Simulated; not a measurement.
# Ca: a listed cell, distorted in several ways, part 2 of 2

How do energy, forces, pressure and gap of Ca change under random distortions, other functionals? Each case is one self-consistent run.

DFT PBEsol, scalar-relativistic, plane waves, PAW. Earlier steps stand in the parts before.

## (5) Another functional, on a distorted cell: PBE

The change: strain xx, yy, zz, yz, xz, xy = +4.1, +4.1, +4.1, +0.0, +0.0, +0.0 %.

The input, input.yaml:

```yaml
crystal:
  lattice:
    - [3.6309586321, 0.0, 0.0]
    - [0.0, 3.6309586321, 0.0]
    - [0.0, 0.0, 3.6309586321]
  atoms:
    - { symbol: Ca, position: [0.0, 0.0, 0.0] }
basis:
  ecutwfc: 420
kpoints:
  mp_grid: { grid: [12, 12, 12] }
hamiltonian:
  xc: pbe
scf:
  occupations: { method: gaussian, width: 0.1 }
output:
  forces: true
  stress: true
  eigenvalues: true
```

Run with:

```console
$ dft run input.yaml --threads 1 --pin off --max-ram 1331MiB --backend cpu --events-out ev --progress --plain --runs-dir out
```

Output:

```text
Warning: RAYON_NUM_THREADS=1 ignored (pool sized by the plan → 1); use --threads N
Engine: dft, x86_64-unknown-linux-gnu
Pseudopotentials: kind: paw
Pseudopotential: Ca, paw, valence charge 10, recommended cutoff 420 eV (normal), Ca.paw
Functional definition: PBE
  parameter kappa = 0.804
  parameter beta = 0.06672455060314922
  exchange = pbe_x(kappa = kappa, mu = beta*pi^2/3)
  correlation = pbe_c(beta = beta)
Crystal: 1 atoms, lattice volume = 47.870 Å³
Basis set: ecut = 420 eV, 925 PW (Γ), exchange–correlation on 50×50×50 points (8 copies of the dense FFT grid, shifted against one another)
Bands: 9, of which v1, the nominal top of the filled ones, is band 5 counted from 1 (4 counted from 0)
Symmetry: 48 space group operations
Space group: Pm-3m (ITA 221), of the structure as read, at distance tolerance 3.6e-5 Å
k-points: 84 of 1728
Non-local potential: Ca, projectors of the file, l = 0: 3, l = 1: 2, l = 2: 2
PAW form: soft (Blöchl's): semilocal exchange-correlation on the pseudo side does not see the compensation charge
PAW one-centre angular grid: Ca, 110 points (default); XC on 64 Gauss nodes
Initial density: superposition of atomic densities (neutral atoms: chi_scale 0, normalization atom), corrected by the library's trained network
Initial wavefunctions: pseudopotential atomic-orbital guess
Functional: x = pbe(κ = 0.804, μ = 0.2195149727645171), c = pbe(β = 0.06672455060314922)
SCF iter   1: F=—  HF=-1816.455350 eV  |F-HF|=—  |Δ(HF+E_count)|=         —  Δρ=2.48e-3  dr2=5.33e-3  ethr=1.77e-3  ⟨swp⟩=5.6  Hψ=5996  notcnv=0
preconditioner: auto → none  [metal: Δε(μ)=0.041 eV  Ē_g=3.120 eV  σ=0.100 eV  W_gap=0.23  n_scr=6 (ndim 8)  ℏωp=7.6 eV  f_vac=0.000  D(μ)=1.28/eV (n_scr^D=6)  sad-step TF]
SCF iter   2: F=—  HF=-1816.455462 eV  |F-HF|=—  |Δ(HF+E_count)|=   1.12e-4  Δρ=1.65e-3  dr2=2.54e-3  ethr=5.33e-5  ⟨swp⟩=1.0  Hψ=1430  notcnv=0
SCF iter   3: F=—  HF=-1816.455476 eV  |F-HF|=—  |Δ(HF+E_count)|=   1.37e-5  Δρ=3.93e-4  dr2=1.85e-4  ethr=2.54e-5  ⟨swp⟩=1.5  Hψ=793  notcnv=0
SCF iter   4: F=—  HF=-1816.455424 eV  |F-HF|=—  |Δ(HF+E_count)|=   5.25e-5  Δρ=8.31e-5  dr2=1.66e-6  ethr=1.85e-6  ⟨swp⟩=2.8  Hψ=1095  notcnv=0
SCF iter   5: F=—  HF=-1816.455397 eV  |F-HF|=—  |Δ(HF+E_count)|=   2.62e-5  Δρ=1.51e-5  dr2=2.75e-7  ethr=1.66e-8  ⟨swp⟩=2.5  Hψ=1161  notcnv=0
SCF iter   6: F=-1816.455397 eV  HF=-1816.455397 eV  |F-HF|=2.69e-9  |Δ(HF+E_count)|=   8.76e-8  Δρ=2.28e-6  dr2=4.71e-9  ethr=1.00e-9  ⟨swp⟩=4.9  Hψ=3483  notcnv=0
SCF 1 converged in 6 iterations: F = -1816.455397 eV  dr2 = 4.71e-9
SCF converged after 6 iterations
Free energy (F): -1816.455397 eV
Harris-Foulkes:  -1816.455397 eV  (|F-HF|=2.69e-9)
Internal energy: -1816.448950 eV  (E = F + TS)
E sigma→0 (E₀):  -1816.452173 eV
Entropy (-TS):   -0.006448 eV (-6.448 meV/atom)
Fermi energy:    4.053557 eV
--- Per-component energies (eV) ---
  E_band       = -187.175996
  E_kinetic    = 274.920754
  E_local      = -904.982289  (includes V_loc(G=0)·N_el)
  E_nonlocal   = 63.685163
  E_hartree    = 306.243430
  E_xc         = -135.479159
  E_vxc        = -168.831933  (∫ρ·V_xc dr)
  E_paw        = -858.229526  (= ΣΔE_a)
  E_vpaw       = -64.452927  (= ΣTr[D̂ρ^β])
  E_aug_tail   = -0.000006  (compensation charges beyond the density's cutoff)
  E_ewald      = -562.607316
  E_smearing   = -0.006448  (= −TS)
  E_closure    = -0.000000  (closes the sum)
  Σ components = -1816.455397   (vs F -1816.455397, Δ=0.00e0)
--- Forces (eV/Å), atoms counted from 1 ---
  atom   1  Ca     0.00000000     0.00000000     0.00000000
  max |Σ_I F_I| component: 2.88e-32 eV/Å
--- Stress (GPa, compression-positive) ---
       -0.908256       0.000000       0.000000
        0.000000      -0.908256       0.000000
        0.000000       0.000000      -0.908256
  P = ⅓ Tr σ = -0.9083 GPa (-9.083 kbar)
--- Band table (eV; the first three rows and the last of 84) ---
  k-point 0: bands = ["-38.3852", "-19.2926", "-19.2926", "-19.2926", "0.3465", "4.8639", "4.8639", "7.7728", "7.7728"]
  k-point 1: bands = ["-38.3844", "-19.3028", "-19.2918", "-19.2918", "0.4367", "4.8861", "4.8908", "7.6766", "7.6766"]
  k-point 2: bands = ["-38.3823", "-19.3304", "-19.2895", "-19.2895", "0.7019", "4.9163", "4.9661", "7.4399", "7.4399"]
  k-point 83: bands = ["-38.3508", "-19.4068", "-19.4068", "-19.4068", "4.7609", "4.7609", "4.7609", "8.4355", "8.4355"]
```

It took 5.1 s on 1 thread of an x86-64 CPU, shared host; peak memory 0.32 GiB.

## (6) A random distortion, cell strained

The change: strain xx, yy, zz, yz, xz, xy = +0.8, -3.2, -1.2, +0.1, -0.8, +1.7 %.

The input, input.yaml:

```yaml
crystal:
  lattice:
    - [3.5153096744, 0.0597257965, -0.0270022001]
    - [0.0597257965, 3.3770542237, 0.0032444504]
    - [-0.0270022001, 0.0032444504, 3.4481181533]
  atoms:
    - { symbol: Ca, position: [0.0, 0.0, 0.0] }
basis:
  ecutwfc: 420
kpoints:
  mp_grid: { grid: [10, 12, 10] }
hamiltonian:
  xc: pbesol
scf:
  occupations: { method: gaussian, width: 0.1 }
output:
  forces: true
  stress: true
  eigenvalues: true
  populations: true
```

Run with:

```console
$ dft run input.yaml --threads 1 --pin off --max-ram 1331MiB --backend cpu --events-out ev --progress --plain --runs-dir out
```

Output:

```text
Warning: RAYON_NUM_THREADS=1 ignored (pool sized by the plan → 1); use --threads N
[... 6 set-up lines as earlier in the session ...]
Crystal: 1 atoms, lattice volume = 40.919 Å³
Basis set: ecut = 420 eV, 781 PW (Γ), exchange–correlation on 48×48×48 points (8 copies of the dense FFT grid, shifted against one another)
Bands: 9, of which v1, the nominal top of the filled ones, is band 5 counted from 1 (4 counted from 0)
[... 1 set-up line as earlier in the session ...]
Space group: P-1 (ITA 2), of the structure as read, at distance tolerance 3.4e-5 Å
k-points: 604 of 1200
[... 7 set-up lines as earlier in the session ...]
SCF iter   1: F=—  HF=-1793.341062 eV  |F-HF|=—  |Δ(HF+E_count)|=         —  Δρ=2.50e-3  dr2=3.16e-3  ethr=1.77e-3  ⟨swp⟩=5.8  Hψ=44360  notcnv=0
preconditioner: auto → none  [metal: Δε(μ)=0.002 eV  Ē_g=3.402 eV  σ=0.100 eV  W_gap=0.01  n_scr=6 (ndim 8)  ℏωp=8.2 eV  f_vac=0.000  D(μ)=0.66/eV (n_scr^D=0)  sad-step TF]
SCF iter   2: F=—  HF=-1793.340408 eV  |F-HF|=—  |Δ(HF+E_count)|=   6.55e-4  Δρ=1.29e-3  dr2=1.06e-3  ethr=3.16e-5  ⟨swp⟩=1.5  Hψ=11329  notcnv=0
SCF iter   3: F=—  HF=-1793.340162 eV  |F-HF|=—  |Δ(HF+E_count)|=   2.45e-4  Δρ=1.40e-4  dr2=1.30e-5  ethr=1.06e-5  ⟨swp⟩=2.9  Hψ=8123  notcnv=0
SCF iter   4: F=—  HF=-1793.340152 eV  |F-HF|=—  |Δ(HF+E_count)|=   1.03e-5  Δρ=2.18e-5  dr2=4.46e-7  ethr=1.30e-7  ⟨swp⟩=2.0  Hψ=6068  notcnv=0
iter 5 did not close the SCF: its close was put off for the readings that it lacked (scf_convergence_deferred on its scf_iter line)
SCF iter   5: F=-1793.340152 eV  HF=-1793.340152 eV  |F-HF|=1.26e-9  |Δ(HF+E_count)|=   1.30e-7  Δρ=4.01e-6  dr2=6.20e-9  ethr=4.46e-9  ⟨swp⟩=1.8  Hψ=6147  notcnv=0
SCF iter   6: F=-1793.340152 eV  HF=-1793.340152 eV  |F-HF|=1.31e-10  |Δ(HF+E_count)|=   2.44e-9  Δρ=7.65e-7  dr2=2.62e-10  ethr=6.20e-11  ⟨swp⟩=1.2  Hψ=17234  notcnv=0
SCF 1 converged in 6 iterations: F = -1793.340152 eV  dr2 = 2.62e-10
SCF converged after 6 iterations
Free energy (F): -1793.340152 eV
Harris-Foulkes:  -1793.340152 eV  (|F-HF|=1.31e-10)
Internal energy: -1793.336849 eV  (E = F + TS)
E sigma→0 (E₀):  -1793.338501 eV
Entropy (-TS):   -0.003302 eV (-3.302 meV/atom)
Fermi energy:    5.002109 eV
--- Per-component energies (eV) ---
  E_band       = -174.329930
  E_kinetic    = 275.989739
  E_local      = -859.156589  (includes V_loc(G=0)·N_el)
  E_nonlocal   = 64.877161
  E_hartree    = 288.588831
  E_xc         = -134.365992
  E_vxc        = -168.365795  (∫ρ·V_xc dr)
  E_paw        = -836.767324  (= ΣΔE_a)
  E_vpaw       = -64.852403  (= ΣTr[D̂ρ^β])
  E_aug_tail   = -0.000006  (compensation charges beyond the density's cutoff)
  E_ewald      = -592.621463
  E_core_change = 0.118794  (= ΣΔE_core)
  E_smearing   = -0.003302  (= −TS)
  E_closure    = -0.000000  (closes the sum)
  Σ components = -1793.340152   (vs F -1793.340152, Δ=0.00e0)
--- Forces (eV/Å), atoms counted from 1 ---
  atom   1  Ca     0.00000000     0.00000000     0.00000000
  max |Σ_I F_I| component: 0.00e0 eV/Å
--- Stress (GPa, compression-positive) ---
       -1.187593       0.304353      -0.138820
        0.304353       1.392509       0.014893
       -0.138820       0.014893       0.047650
  P = ⅓ Tr σ = 0.0842 GPa (0.842 kbar)
--- Band table (eV; the first three rows and the last of 604) ---
  k-point 0: bands = ["-36.9479", "-17.9144", "-17.8988", "-17.8797", "1.0615", "5.7904", "5.7980", "9.2014", "9.2659"]
  k-point 1: bands = ["-36.9457", "-17.9237", "-17.9122", "-17.8777", "1.2090", "5.8335", "5.8491", "9.0195", "9.1829"]
  k-point 2: bands = ["-36.9399", "-17.9884", "-17.9066", "-17.8723", "1.6363", "5.9004", "5.9678", "8.6165", "8.8280"]
  k-point 603: bands = ["-36.8784", "-18.1270", "-18.0881", "-18.0560", "5.4798", "5.6525", "5.8212", "9.9941", "10.1556"]
--- Löwdin populations: 1 site ---
  site symbol       q [e]
     0     Ca      9.2591
  spilling = 0.074094 (of n_electrons = 10.000000)
```

It took 28 s on 1 thread of an x86-64 CPU, shared host; peak memory 0.49 GiB.

By site:

| atom | Löwdin electrons |
| --- | --- |
| Ca1 | 9.26 |

The Löwdin counts miss 0.74 of the 10 electrons, which the atomic orbitals do not span, so they are no charges.

## (7) Results

What follows sums up all 2 parts.

```
step                                          case  energy (meV/atom)  pressure (GPa)  largest force (eV/Å)  gap on the mesh (eV)
   2        random moves and strain, cell strained               +0.0            -0.2                  0.00                  0.00
   4            a random distortion, cell strained              -4.1*            -0.4                  0.00                  0.00
   5  another functional, on a distorted cell: PBE                n/a            -0.9                  0.00                  0.00
   6            a random distortion, cell strained              -0.5*             0.1                  0.00                  0.00
```

Energies are counted from step 2, with the smearing taken to zero; a star marks another k mesh, which can shift energies by itself, so starred rows don't rank against the others. Other atoms or functionals have another zero of energy (n/a). A gap of 0.00 means none on the mesh at this level.

**Reading.** With one atom in the cell, moving it shifts the whole crystal, so no force arises from that. The distorted cells of the listed formula and level show no gap on the mesh.
